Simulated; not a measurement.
# C2H7AlO3: one molecule under many settings, part 2 of 2

Gaussian basis; the settings change from run to run. Earlier steps stand in the parts before.

## (6) B2PLYP/ANO-RCC-VTZP

Options: charge +1, multiplicity 2, a point charge of -1.00 e beside it.

in.yaml reads:

```yaml
crystal:
  periodic: [false, false, false]
  atoms:
    - {symbol: C, position_ang: [0.385855, -0.959190, 1.832406]}
    - {symbol: O, position_ang: [1.102810, -0.059250, 1.044734]}
    - {symbol: Al, position_ang: [0.909193, 0.787814, -0.393384]}
    - {symbol: O, position_ang: [2.138755, 1.830585, -0.891843]}
    - {symbol: O, position_ang: [-0.431667, 0.676962, -1.387544]}
    - {symbol: C, position_ang: [-1.638718, -0.011324, -1.476766]}
    - {symbol: H, position_ang: [0.867130, -1.943364, 1.822874]}
    - {symbol: H, position_ang: [-0.650049, -1.088092, 1.495269]}
    - {symbol: H, position_ang: [0.358496, -0.610000, 2.870065]}
    - {symbol: H, position_ang: [2.927572, 1.942777, -0.364241]}
    - {symbol: H, position_ang: [-1.736780, -0.800246, -0.720545]}
    - {symbol: H, position_ang: [-1.731184, -0.479684, -2.462397]}
    - {symbol: H, position_ang: [-2.481013, 0.678310, -1.353830]}
basis:
  gaussian: {orbitals: ANO-RCC-VTZP, point_charges: [{charge: -1.00, position_ang: [6.678, 0.345, -0.470]}]}
total_charge: 1
magnetization: {spin_polarized: true, initial_magnetization: 1}
hamiltonian: {xc: {name: B2PLYP}}
output: {forces: true}
```

Launch:

```
$ dft run in.yaml --threads 4 --pin off --events-out ev --progress --plain --max-ram 11315MiB
```

Log (excerpt; [...] marks lines left out):

```text
Functional definition: B2PLYP
  name "B2PLYP"
  cite "Grimme, J. Chem. Phys. 124, 034108 (2006) doi:10.1063/1.2148954"
  cite "Becke, Phys. Rev. A 38, 3098 (1988) doi:10.1103/PhysRevA.38.3098"
  cite "Lee, Yang & Parr, Phys. Rev. B 37, 785 (1988) doi:10.1103/PhysRevB.37.785"
[...]
1660 factors; integrals over basis functions are off by at most 1.2e-3 eV
[...]
mean field -14924.41835071 eV, -548.4622582545 hartree, gradient 3.0e-6 eV, S^2 0.760273; 8 other end points of the search recorded, 0 dependent functions left out
10 core orbitals not correlated: weight in the atoms' cores, before any rotation towards them, 1.000 or more for the frozen orbitals, at most 0.000 for the correlated occupied ones
reference -14924.41856951 eV, -548.4622662954 hartree; 18, 17 occupied and 254, 255 virtual orbitals, 1660 factors
second order -36.25554551 eV of doubles, -0.00000000 eV of singles
[...]
Atom 3 at     2.138755     1.830585    -0.891843 Å, force    -0.589083    -0.334729     0.446105 eV/Å
Atom 4 at    -0.431667     0.676962    -1.387544 Å, force     0.115961    -0.101763     0.477943 eV/Å
Atom 5 at    -1.638718    -0.011324    -1.476766 Å, force    -0.795316    -0.514060     0.016747 eV/Å
Atom 6 at     0.867130    -1.943364     1.822874 Å, force     0.555170    -0.145888     0.045430 eV/Å
Atom 7 at    -0.650049    -1.088092     1.495269 Å, force     0.351969    -0.030473    -0.254837 eV/Å
Atom 8 at     0.358496    -0.610000     2.870065 Å, force     0.601698    -0.061881     0.094933 eV/Å
Atom 9 at     2.927572     1.942777    -0.364241 Å, force     0.758400     0.110246    -0.002885 eV/Å
Atom 10 at    -1.736780    -0.800246    -0.720545 Å, force     0.052015     0.119597    -0.135993 eV/Å
Atom 11 at    -1.731184    -0.479684    -2.462397 Å, force     0.080801     0.143396     0.094506 eV/Å
Atom 12 at    -2.481013     0.678310    -1.353830 Å, force     0.176095    -0.002167    -0.088663 eV/Å
Dipole moment:     0.196735    -0.704644     1.030184 e Å
```

Wall time 2.3 min (4 threads of Arm Neoverse V2, shared host); peak memory 1.8 GiB.

Largest force 3.598 eV/Å, ⟨S²⟩ 0.760.

## (7) PBE-QIDH/def2-TZVP

Set apart from the defaults: charge -1, multiplicity 2, atoms shaken by 0.15 Å.

in.yaml reads:

```yaml
crystal:
  periodic: [false, false, false]
  atoms:
    - {symbol: C, position_ang: [0.152188, -0.982243, 1.573307]}
    - {symbol: O, position_ang: [0.949544, -0.136456, 1.256127]}
    - {symbol: Al, position_ang: [0.962364, 0.936683, -0.277198]}
    - {symbol: O, position_ang: [2.062903, 1.838758, -0.867134]}
    - {symbol: O, position_ang: [-0.634973, 0.793368, -1.308203]}
    - {symbol: C, position_ang: [-1.712915, -0.035071, -1.577097]}
    - {symbol: H, position_ang: [0.925029, -1.819218, 1.798810]}
    - {symbol: H, position_ang: [-0.523310, -1.195249, 1.571864]}
    - {symbol: H, position_ang: [0.219816, -0.924823, 3.047244]}
    - {symbol: H, position_ang: [2.842316, 2.032114, -0.304971]}
    - {symbol: H, position_ang: [-1.720866, -0.705806, -0.603509]}
    - {symbol: H, position_ang: [-1.470045, -0.384243, -2.391022]}
    - {symbol: H, position_ang: [-2.482118, 0.586899, -1.425975]}
basis:
  gaussian: {orbitals: def2-TZVP}
total_charge: -1
magnetization: {spin_polarized: true, initial_magnetization: 1}
hamiltonian: {xc: {name: PBE-QIDH}}
output: {forces: true}
```

Launched as before.

Log (excerpt; [...] marks lines left out):

```text
Functional definition: PBE-QIDH
  name "PBE-QIDH"
  cite "Brémond, Sancho-García, Pérez-Jiménez & Adamo, J. Chem. Phys. 141, 031101 (2014) doi:10.1063/1.4890314"
  cite "Perdew, Burke & Ernzerhof, Phys. Rev. Lett. 77, 3865 (1996) doi:10.1103/PhysRevLett.77.3865"
[...]
1588 factors; integrals over basis functions are off by at most 1.4e-3 eV
[...]
mean field -14893.49680746 eV, -547.3259124995 hartree, gradient 7.6e-6 eV, S^2 0.754860; 2 other end points of the search recorded, 0 dependent functions left out
10 core orbitals not correlated: weight in the atoms' cores, before any rotation towards them, 1.000 or more for the frozen orbitals, at most 0.000 for the correlated occupied ones
reference -14893.49682353 eV, -547.3259130899 hartree; 19, 18 occupied and 205, 206 virtual orbitals, 1588 factors
second order -35.07842623 eV of doubles, -0.00000000 eV of singles
[...]
Atom 3 at     2.062903     1.838758    -0.867134 Å, force     5.766004     4.048104    -2.217663 eV/Å
Atom 4 at    -0.634973     0.793368    -1.308203 Å, force     3.564980     1.617719     1.182156 eV/Å
Atom 5 at    -1.712915    -0.035071    -1.577097 Å, force     2.059267     1.523284    11.574658 eV/Å
Atom 6 at     0.925029    -1.819218     1.798810 Å, force    -2.326298    -1.193774    -0.789162 eV/Å
Atom 7 at    -0.523310    -1.195249     1.571864 Å, force   -43.655295   -12.064233    -2.349906 eV/Å
Atom 8 at     0.219816    -0.924823     3.047244 Å, force    -1.141545    -0.108381    -2.003112 eV/Å
Atom 9 at     2.842316     2.032114    -0.304971 Å, force    -0.659935    -0.095423    -0.543594 eV/Å
Atom 10 at    -1.720866    -0.705806    -0.603509 Å, force    -0.643027    -0.059470    -2.457442 eV/Å
Atom 11 at    -1.470045    -0.384243    -2.391022 Å, force     0.893276    -4.649638    -8.507910 eV/Å
Atom 12 at    -2.482118     0.586899    -1.425975 Å, force    -3.825755     1.693427    -0.573179 eV/Å
Dipole moment:    -0.338402    -0.321231    -0.396090 e Å
```

Run time: 36 s. Hardware: 4 threads of Arm Neoverse V2, shared host; peak memory 1.2 GiB.

Largest force 45.353 eV/Å, ⟨S²⟩ 0.755.

## (8) B3LYP/def2-TZVPD

Options: charge -1, multiplicity 2, restricted open-shell orbitals, D3(BJ) with three-body dispersion, the search for lower states set to light.

in.yaml reads:

```yaml
crystal:
  periodic: [false, false, false]
  atoms:
    - {symbol: C, position_ang: [0.385855, -0.959190, 1.832406]}
    - {symbol: O, position_ang: [1.102810, -0.059250, 1.044734]}
    - {symbol: Al, position_ang: [0.909193, 0.787814, -0.393384]}
    - {symbol: O, position_ang: [2.138755, 1.830585, -0.891843]}
    - {symbol: O, position_ang: [-0.431667, 0.676962, -1.387544]}
    - {symbol: C, position_ang: [-1.638718, -0.011324, -1.476766]}
    - {symbol: H, position_ang: [0.867130, -1.943364, 1.822874]}
    - {symbol: H, position_ang: [-0.650049, -1.088092, 1.495269]}
    - {symbol: H, position_ang: [0.358496, -0.610000, 2.870065]}
    - {symbol: H, position_ang: [2.927572, 1.942777, -0.364241]}
    - {symbol: H, position_ang: [-1.736780, -0.800246, -0.720545]}
    - {symbol: H, position_ang: [-1.731184, -0.479684, -2.462397]}
    - {symbol: H, position_ang: [-2.481013, 0.678310, -1.353830]}
basis:
  gaussian: {orbitals: def2-TZVPD}
total_charge: -1
magnetization: {spin_polarized: false, initial_magnetization: 1}
hamiltonian: {xc: {name: B3LYP}, dispersion: d3bjatm}
scf: {lower_state_search: light}
```

Launched as before.

Log (excerpt; [...] marks lines left out):

```text
Functional definition: B3LYP
  name "B3LYP"
  cite "Stephens, Devlin, Chabalowski & Frisch, J. Phys. Chem. 98, 11623 (1994) doi:10.1021/j100096a001"
  cite "Becke, Phys. Rev. A 38, 3098 (1988) doi:10.1103/PhysRevA.38.3098"
  cite "Lee, Yang & Parr, Phys. Rev. B 37, 785 (1988) doi:10.1103/PhysRevB.37.785"
  cite "Vosko, Wilk & Nusair, Can. J. Phys. 58, 1200 (1980) doi:10.1139/p80-159"
[...]
1537 factors; their error is unknown
[...]
mean field -14934.42442311 eV, -548.8299746327 hartree, gradient 3.1e-5 eV, S^2 0.750000; 6 other end points of the search recorded, 0 dependent functions left out
reference -14934.42472597 eV, -548.8299857626 hartree; 29, 28 occupied and 271, 272 virtual orbitals, 1537 factors
Total energy: -14934.80241144 eV, -548.8438654479 hartree
```

It took 19 s on 4 threads of Arm Neoverse V2, shared host; peak memory 1.1 GiB.

## (9) PBE0-DH/pcseg-2

Options: charge -1, multiplicity 2, coordinates scaled by 1.12.

in.yaml reads:

```yaml
crystal:
  periodic: [false, false, false]
  atoms:
    - {symbol: C, position_ang: [0.432158, -1.074292, 2.052295]}
    - {symbol: O, position_ang: [1.235147, -0.066360, 1.170103]}
    - {symbol: Al, position_ang: [1.018296, 0.882352, -0.440590]}
    - {symbol: O, position_ang: [2.395406, 2.050255, -0.998865]}
    - {symbol: O, position_ang: [-0.483467, 0.758197, -1.554049]}
    - {symbol: C, position_ang: [-1.835364, -0.012683, -1.653978]}
    - {symbol: H, position_ang: [0.971185, -2.176568, 2.041619]}
    - {symbol: H, position_ang: [-0.728055, -1.218663, 1.674701]}
    - {symbol: H, position_ang: [0.401515, -0.683200, 3.214472]}
    - {symbol: H, position_ang: [3.278880, 2.175910, -0.407950]}
    - {symbol: H, position_ang: [-1.945194, -0.896276, -0.807010]}
    - {symbol: H, position_ang: [-1.938926, -0.537246, -2.757885]}
    - {symbol: H, position_ang: [-2.778734, 0.759708, -1.516290]}
basis:
  gaussian: {orbitals: pcseg-2}
total_charge: -1
magnetization: {spin_polarized: true, initial_magnetization: 1}
hamiltonian: {xc: {name: PBE0-DH}}
output: {forces: true}
```

The command is unchanged.

Log (excerpt; [...] marks lines left out):

```text
Functional definition: PBE0-DH
  name "PBE0-DH"
  cite "Brémond & Adamo, J. Chem. Phys. 135, 024106 (2011) doi:10.1063/1.3604569"
  cite "Perdew, Burke & Ernzerhof, Phys. Rev. Lett. 77, 3865 (1996) doi:10.1103/PhysRevLett.77.3865"
[...]
1677 factors; integrals over basis functions are off by at most 1.1e-3 eV
[...]
mean field -14911.33856637 eV, -547.9815850458 hartree, gradient 8.5e-6 eV, S^2 0.755683; 2 other end points of the search recorded, 0 dependent functions left out
10 core orbitals not correlated: weight in the atoms' cores, before any rotation towards them, 1.000 or more for the frozen orbitals, at most 0.000 for the correlated occupied ones
reference -14911.33860151 eV, -547.9815863371 hartree; 19, 18 occupied and 253, 254 virtual orbitals, 1677 factors
second order -39.94372579 eV of doubles, -0.00000000 eV of singles
[...]
Atom 3 at     2.395406     2.050255    -0.998865 Å, force     1.850770    -0.540699     2.456930 eV/Å
Atom 4 at    -0.483467     0.758197    -1.554049 Å, force    -2.513239    -1.881354     0.424249 eV/Å
Atom 5 at    -1.835364    -0.012683    -1.653978 Å, force     0.625841     0.291746     0.131413 eV/Å
Atom 6 at     0.971185    -2.176568     2.041619 Å, force    -1.362429     2.959661    -0.054540 eV/Å
Atom 7 at    -0.728055    -1.218663     1.674701 Å, force     3.078333     0.452455     0.905998 eV/Å
Atom 8 at     0.401515    -0.683200     3.214472 Å, force     0.135833    -0.937480    -3.121862 eV/Å
Atom 9 at     3.278880     2.175910    -0.407950 Å, force    -3.455063    -0.701096    -1.991214 eV/Å
Atom 10 at    -1.945194    -0.896276    -0.807010 Å, force     0.389338     2.355998    -2.186706 eV/Å
Atom 11 at    -1.938926    -0.537246    -2.757885 Å, force     0.385228     1.426433     2.907180 eV/Å
Atom 12 at    -2.778734     0.759708    -1.516290 Å, force     2.574636    -1.968753    -0.333481 eV/Å
Dipole moment:    -0.639180    -0.661079     0.434385 e Å
```

Wall time 41 s (4 threads of Arm Neoverse V2, shared host); peak memory 1.4 GiB.

Largest force 4.049 eV/Å, ⟨S²⟩ 0.756.

## (10) All runs side by side

```tsv
level	charge	multiplicity	geometry	functions	energy (eV)	time
B2PLYP/def2-SVPD	1	2	relaxed	189	-14901.354	81 s
wB97X-V/def2-TZVPD	-1	2	shaken, point charge	300	-14936.582	49 s
RPA/ANO-RCC-VTZP	1	2	relaxed	282	-14928.619	2.8 min
BLYP/def2-TZVPD	0	1	shaken	300	-14928.827	28 s
B2PLYP/ANO-RCC-VTZP	1	2	relaxed, point charge	282	-14934.208	2.3 min
PBE-QIDH/def2-TZVP	-1	2	shaken	234	-14905.190	36 s
B3LYP/def2-TZVPD	-1	2	relaxed	300	-14934.802	19 s
PBE0-DH/pcseg-2	-1	2	scaled	282	-14916.332	41 s
```

## (11) Summary of results

This closing draws on all 2 parts.

| quantity | value |
| --- | --- |
| runs | 8 |
| quickest | B3LYP/def2-TZVPD, 19 s |
| slowest | RPA/ANO-RCC-VTZP, 2.8 min |

What this shows: The runs differ in state or geometry as well as level, so their energies can't be set against each other. RPA/ANO-RCC-VTZP took 9 times as long as B3LYP/def2-TZVPD. The jobs differ in tasks and options as well as level.
